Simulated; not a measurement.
**AsH+ (doublet): wave-function methods side by side at distance As1–H2 = 1.902 Å, cc-pVTZ**

Aim: climb from Hartree-Fock through coupled cluster and multireference methods for AsH+ (doublet) at one geometry and basis, and see what each rung misses.

Method: cc-pVTZ, core rule «outside noble gas», up to 14 orbitals frozen; program: unnamed code, Gaussian basis.

The runs, in order: UHF; CCSD(T) on ROHF; CCSD(T) on UHF; BCCD(T) on ROHF; CISD; CCSDT(Q) on ROHF; CCSDT(Q) on UHF; CASSCF and MRCISD+Q, 3 electrons in 3 orbitals; CASSCF and NEVPT2, 3 electrons in 3 orbitals; CASSCF and MRCISD+Q, 5 electrons in 5 orbitals; CASSCF and NEVPT2, 5 electrons in 5 orbitals; Full CI.

16 further runs of the same task are left out: 13 that didn't finish, 3 set aside as unsound or not needed.

**1. The system**

The geometry derives from a PBE0/def2-TZVP stationary point (not a proven minimum). One bond is set to the value named and the two fragments are kept rigid. No spin-orbit coupling is included. The filled d shell of As may be among the frozen orbitals whatever the setting's name suggests; the logs give the count.

2 atoms, charge 1, spin multiplicity 2.

Atoms are counted from 1 here; the program's logs count them from 0.

No contacts short enough for the rule that draws bonds.

In the tables R marks a restricted open-shell determinant and U an unrestricted one; 'pair' is the active space of 3 electrons in 3 orbitals; 'valence' is the active space of 5 electrons in 5 orbitals; energies count from the table's Hartree-Fock row.

**2. UHF**

File in.yaml:

```yaml
crystal:
  periodic: [false, false, false]
  atoms:
    - {symbol: As, position_ang: [0.000000, 0.000000, 0.000000]}
    - {symbol: H, position_ang: [0.000000, 0.000000, 1.902000]}
basis:
  gaussian: {orbitals: cc-pVTZ}
total_charge: 1
magnetization: {spin_polarized: true, initial_magnetization: 1}
hamiltonian: {xc: hf}
output: {orbitals: {seedname: orbitals}}
```

Command:

```console
$ dft run in.yaml --threads 1 --pin off --events-out ev --progress --plain --max-ram 2393MiB
```

Output:

```text
Functional definition: HF
  name "HF"
  cite "Fock, Z. Phys. 61, 126 (1930) doi:10.1007/BF01340294"
  parent pbe
  exchange = exact_x
  correlation = 0
359 factors; integrals over basis functions are off by at most 1.1e-3 eV
mean field evaluation 1: about -60801.7603 eV, gradient 6.1e0 eV
mean field evaluation 2: about -60801.7606 eV, gradient 6.1e0 eV
mean field evaluation 4: about -60802.0709 eV, gradient 7.8e-1 eV
mean field evaluation 8: about -60802.0897 eV, gradient 4.5e-3 eV
mean field evaluation 16: about -60802.0898 eV, gradient 8.6e-6 eV
mean field evaluation 32: about -60801.6894 eV, gradient 2.0e0 eV
mean field evaluation 64: about -60800.0790 eV, gradient 7.3e0 eV
mean field evaluation 96: about -60802.0898 eV, gradient 7.1e-4 eV
mean field -60802.08976254 eV, -2234.4355856366 hartree, gradient 8.4e-6 eV, S^2 0.800736; 1 other end points of the search recorded, 0 dependent functions left out
reference -60802.08976254 eV, -2234.4355856366 hartree; 17, 16 occupied and 40, 41 virtual orbitals, 359 factors
Total energy: -60802.08976254 eV, -2234.4355856366 hartree
```

Run time: 0.84 s. Hardware: 1 thread of Arm Neoverse V2, shared host.

From the report: ⟨S²⟩ of the determinant 0.801 (pure doublet: 0.75).

**3. CCSD(T) on ROHF**

File in.yaml:

```yaml
crystal:
  periodic: [false, false, false]
  atoms:
    - {symbol: As, position_ang: [0.000000, 0.000000, 0.000000]}
    - {symbol: H, position_ang: [0.000000, 0.000000, 1.902000]}
basis:
  gaussian: {orbitals: cc-pVTZ}
total_charge: 1
magnetization: {spin_polarized: false, initial_magnetization: 1}
correlation: {method: ccsd_t, electrons: outside_noble_gas}
```

Same command.

Output, cut to the lines that bear on the results:

```text
Functional definition: HF
  name "HF"
  cite "Fock, Z. Phys. 61, 126 (1930) doi:10.1007/BF01340294"
  parent pbe
[...]
359 factors; integrals over basis functions are off by at most 1.1e-3 eV
[...]
mean field -60801.95018222 eV, -2234.4304561545 hartree, gradient 2.4e-6 eV, S^2 0.750000; 4 other end points of the search recorded, 0 dependent functions left out
[...]
determinant -60801.95018222 eV, -2234.4304561545 hartree, with singles and doubles -60805.10784150 eV, -2234.5464979926 hartree
determinant -60799.21256196 eV, -2234.3298504656 hartree, with singles and doubles -60802.12411670 eV, -2234.4368481288 hartree
14 core orbitals not correlated: weight in the atoms' cores, before any rotation towards them, 1.000 or more for the frozen orbitals, at most 0.000 for the correlated occupied ones
reference -60801.95018222 eV, -2234.4304561545 hartree; 3, 2 occupied and 40, 41 virtual orbitals, 359 factors
second order -2.34728539 eV of doubles, -0.07369472 eV of singles
cycle   1  -3.08355398 eV  change   -1.3e-1 eV  update   1.8e-2
[...]
cycle  10  -3.09544466 eV  change   -1.9e-6 eV  update   2.6e-6
perturbative correction -0.09022907 eV, -0.0033158571 hartree
Total energy: -60805.13585595 eV, -2234.5475275047 hartree
```

It took 1.6 s on 1 thread of Arm Neoverse V2, shared host.

From the report: correlation -3.1857 eV; T1 0.023; largest double amplitude 0.15.

**4. CCSD(T) on UHF**

in.yaml, as its differences from that of step 3:

```diff
@@ -8,3 +8,3 @@
 total_charge: 1
-magnetization: {spin_polarized: false, initial_magnetization: 1}
+magnetization: {spin_polarized: true, initial_magnetization: 1}
 correlation: {method: ccsd_t, electrons: outside_noble_gas}
```

Launched as before.

Output, cut to the lines that bear on the results:

```text
Functional definition: HF
  name "HF"
  cite "Fock, Z. Phys. 61, 126 (1930) doi:10.1007/BF01340294"
  parent pbe
[...]
359 factors; integrals over basis functions are off by at most 1.1e-3 eV
[...]
mean field -60802.08976254 eV, -2234.4355856366 hartree, gradient 1.4e-6 eV, S^2 0.800734; 11 other end points of the search recorded, 0 dependent functions left out
determinant -60802.08976254 eV, -2234.4355856366 hartree, with singles and doubles -60805.10643778 eV, -2234.5464464070 hartree
determinant -60801.18052978 eV, -2234.4021719492 hartree, with singles and doubles -60803.30715339 eV, -2234.4803239254 hartree
determinant -60800.90980427 eV, -2234.3922229699 hartree, with singles and doubles -60803.17240443 eV, -2234.4753719924 hartree
determinant -60799.34136923 eV, -2234.3345840454 hartree, with singles and doubles -60802.20340927 eV, -2234.4397620770 hartree
14 core orbitals not correlated: weight in the atoms' cores, before any rotation towards them, 1.000 or more for the frozen orbitals, at most 0.000 for the correlated occupied ones
reference -60802.08976254 eV, -2234.4355856366 hartree; 3, 2 occupied and 40, 41 virtual orbitals, 359 factors
second order -2.25520418 eV of doubles, -0.00000000 eV of singles
cycle   1  -2.95120998 eV  change   -1.4e-1 eV  update   1.8e-2
[...]
cycle  10  -2.96335960 eV  change   -2.9e-6 eV  update   3.8e-6
perturbative correction -0.08647295 eV, -0.0031778224 hartree
Total energy: -60805.13959509 eV, -2234.5476649157 hartree
```

It took 2.4 s on 1 thread of Arm Neoverse V2, shared host.

From the report: ⟨S²⟩ of the determinant 0.801 (pure doublet: 0.75); correlation -3.0498 eV; T1 0.029; largest double amplitude 0.15.

**5. BCCD(T) on ROHF**

in.yaml, as its differences from that of step 4:

```diff
@@ -8,3 +8,3 @@
 total_charge: 1
-magnetization: {spin_polarized: true, initial_magnetization: 1}
-correlation: {method: ccsd_t, electrons: outside_noble_gas}
+magnetization: {spin_polarized: false, initial_magnetization: 1}
+correlation: {method: bccd_t, electrons: outside_noble_gas}
```

Launched as before.

Output, cut to the lines that bear on the results:

```text
Functional definition: HF
  name "HF"
  cite "Fock, Z. Phys. 61, 126 (1930) doi:10.1007/BF01340294"
  parent pbe
[...]
359 factors; integrals over basis functions are off by at most 1.1e-3 eV
[...]
mean field -60801.95018222 eV, -2234.4304561545 hartree, gradient 2.4e-6 eV, S^2 0.750000; 4 other end points of the search recorded, 0 dependent functions left out
[...]
determinant -60801.95018222 eV, -2234.4304561545 hartree, with singles and doubles -60805.10784150 eV, -2234.5464979926 hartree
determinant -60799.21256196 eV, -2234.3298504656 hartree, with singles and doubles -60802.12411670 eV, -2234.4368481288 hartree
14 core orbitals not correlated: weight in the atoms' cores, before any rotation towards them, 1.000 or more for the frozen orbitals, at most 0.000 for the correlated occupied ones
reference -60801.95018222 eV, -2234.4304561545 hartree; 3, 2 occupied and 40, 41 virtual orbitals, 359 factors
second order -2.34728539 eV of doubles, -0.07369472 eV of singles
cycle   1  -3.08610222 eV  change   -1.3e-1 eV  update   1.8e-2
[...]
cycle  10  -3.09556198 eV  change   -2.0e-6 eV  update   5.1e-6
perturbative correction -0.08989583 eV, -0.0033036109 hartree
Total energy: -60805.13564003 eV, -2234.5475195699 hartree
```

Run time: 1.8 s. Hardware: 1 thread of Arm Neoverse V2, shared host.

From the report: correlation -3.1855 eV; largest double amplitude 0.15.

**6. CISD**

in.yaml, as its differences from that of step 5:

```diff
@@ -9,2 +9,2 @@
 magnetization: {spin_polarized: false, initial_magnetization: 1}
-correlation: {method: bccd_t, electrons: outside_noble_gas}
+correlation: {active_space: {ras: {orbitals: [2, 1, 40], electrons: 5, max_holes: 2, max_particles: 2}, fixed_orbitals: true}}
```

Launched as before.

Output:

```text
Functional definition: HF
  name "HF"
  cite "Fock, Z. Phys. 61, 126 (1930) doi:10.1007/BF01340294"
  parent pbe
  exchange = exact_x
  correlation = 0
359 factors; integrals over basis functions are off by at most 1.1e-3 eV
mean field evaluation 1: about -60801.7369 eV, gradient 6.9e0 eV
mean field evaluation 2: about -60801.7370 eV, gradient 6.9e0 eV
mean field evaluation 4: about -60801.9489 eV, gradient 4.9e-1 eV
mean field evaluation 8: about -60801.9502 eV, gradient 1.9e-4 eV
mean field evaluation 16: about -60801.9502 eV, gradient 2.0e-6 eV
mean field -60801.95018222 eV, -2234.4304561545 hartree, gradient 2.4e-6 eV, S^2 0.750000; 3 other end points of the search recorded, 0 dependent functions left out
reference -60801.95018222 eV, -2234.4304561545 hartree; 17, 16 occupied and 40, 41 virtual orbitals, 359 factors
state -60804.95464185 eV, -2234.5408680093 hartree
Total energy: -60804.95464185 eV, -2234.5408680093 hartree
```

Run time: 0.87 s. Hardware: 1 thread of Arm Neoverse V2, shared host.

From the report: 5,083 determinants.

**7. CCSDT(Q) on ROHF**

in.yaml, as its differences from that of step 6:

```diff
@@ -9,2 +9,2 @@
 magnetization: {spin_polarized: false, initial_magnetization: 1}
-correlation: {active_space: {ras: {orbitals: [2, 1, 40], electrons: 5, max_holes: 2, max_particles: 2}, fixed_orbitals: true}}
+correlation: {method: ccsdt_q, electrons: outside_noble_gas}
```

Same command.

Output, cut to the lines that bear on the results:

```text
Functional definition: HF
  name "HF"
  cite "Fock, Z. Phys. 61, 126 (1930) doi:10.1007/BF01340294"
  parent pbe
[...]
593 factors; integrals over basis functions are off by at most 1.7e-7 eV
[...]
mean field -60801.95018512 eV, -2234.4304562613 hartree, gradient 3.1e-6 eV, S^2 0.750000; 3 other end points of the search recorded, 0 dependent functions left out
[...]
determinant -60801.95018512 eV, -2234.4304562613 hartree, with singles and doubles -60805.10785872 eV, -2234.5464986255 hartree
determinant -60799.21256711 eV, -2234.3298506547 hartree, with singles and doubles -60802.12414184 eV, -2234.4368490527 hartree
14 core orbitals not correlated: weight in the atoms' cores, before any rotation towards them, 1.000 or more for the frozen orbitals, at most 0.000 for the correlated occupied ones
reference -60801.95018512 eV, -2234.4304562613 hartree; 3, 2 occupied and 40, 41 virtual orbitals, 593 factors
second order -2.34730250 eV of doubles, -0.07369497 eV of singles
cycle   1  -2.86011685 eV  change   -4.4e-1 eV  update   6.6e-2
[...]
cycle  15  -3.20587788 eV  change    1.1e-7 eV  update   3.7e-7
perturbative correction -0.00254002 eV, -0.0000933439 hartree
Total energy: -60805.15860302 eV, -2234.5483634442 hartree
```

It took 10 s on 1 thread of Arm Neoverse V2, shared host.

From the report: correlation -3.2084 eV; T1 0.023; largest double amplitude 0.16.

**8. CCSDT(Q) on UHF**

in.yaml, as its differences from that of step 7:

```diff
@@ -8,3 +8,3 @@
 total_charge: 1
-magnetization: {spin_polarized: false, initial_magnetization: 1}
+magnetization: {spin_polarized: true, initial_magnetization: 1}
 correlation: {method: ccsdt_q, electrons: outside_noble_gas}
```

The command is unchanged.

Output, cut to the lines that bear on the results:

```text
Functional definition: HF
  name "HF"
  cite "Fock, Z. Phys. 61, 126 (1930) doi:10.1007/BF01340294"
  parent pbe
[...]
593 factors; integrals over basis functions are off by at most 1.7e-7 eV
[...]
mean field -60802.08976573 eV, -2234.4355857539 hartree, gradient 8.6e-7 eV, S^2 0.800734; 10 other end points of the search recorded, 0 dependent functions left out
determinant -60802.08976573 eV, -2234.4355857539 hartree, with singles and doubles -60805.10645507 eV, -2234.5464470423 hartree
determinant -60801.18053416 eV, -2234.4021721100 hartree, with singles and doubles -60803.30716426 eV, -2234.4803243247 hartree
determinant -60800.90981106 eV, -2234.3922232196 hartree, with singles and doubles -60803.17241821 eV, -2234.4753724988 hartree
determinant -60799.34137408 eV, -2234.3345842237 hartree, with singles and doubles -60802.20345084 eV, -2234.4397636046 hartree
14 core orbitals not correlated: weight in the atoms' cores, before any rotation towards them, 1.000 or more for the frozen orbitals, at most 0.000 for the correlated occupied ones
reference -60802.08976573 eV, -2234.4355857539 hartree; 3, 2 occupied and 40, 41 virtual orbitals, 593 factors
second order -2.25521985 eV of doubles, -0.00000000 eV of singles
cycle   1  -2.68872652 eV  change   -4.3e-1 eV  update   6.8e-2
[...]
cycle  16  -3.07063776 eV  change   -2.4e-7 eV  update   3.1e-7
perturbative correction -0.00241262 eV, -0.0000886622 hartree
Total energy: -60805.16281611 eV, -2234.5485182726 hartree
```

It took 10 s on 1 thread of Arm Neoverse V2, shared host.

From the report: ⟨S²⟩ of the determinant 0.801 (pure doublet: 0.75); correlation -3.0731 eV; T1 0.030; largest double amplitude 0.16.

[end of part 1 of 2]
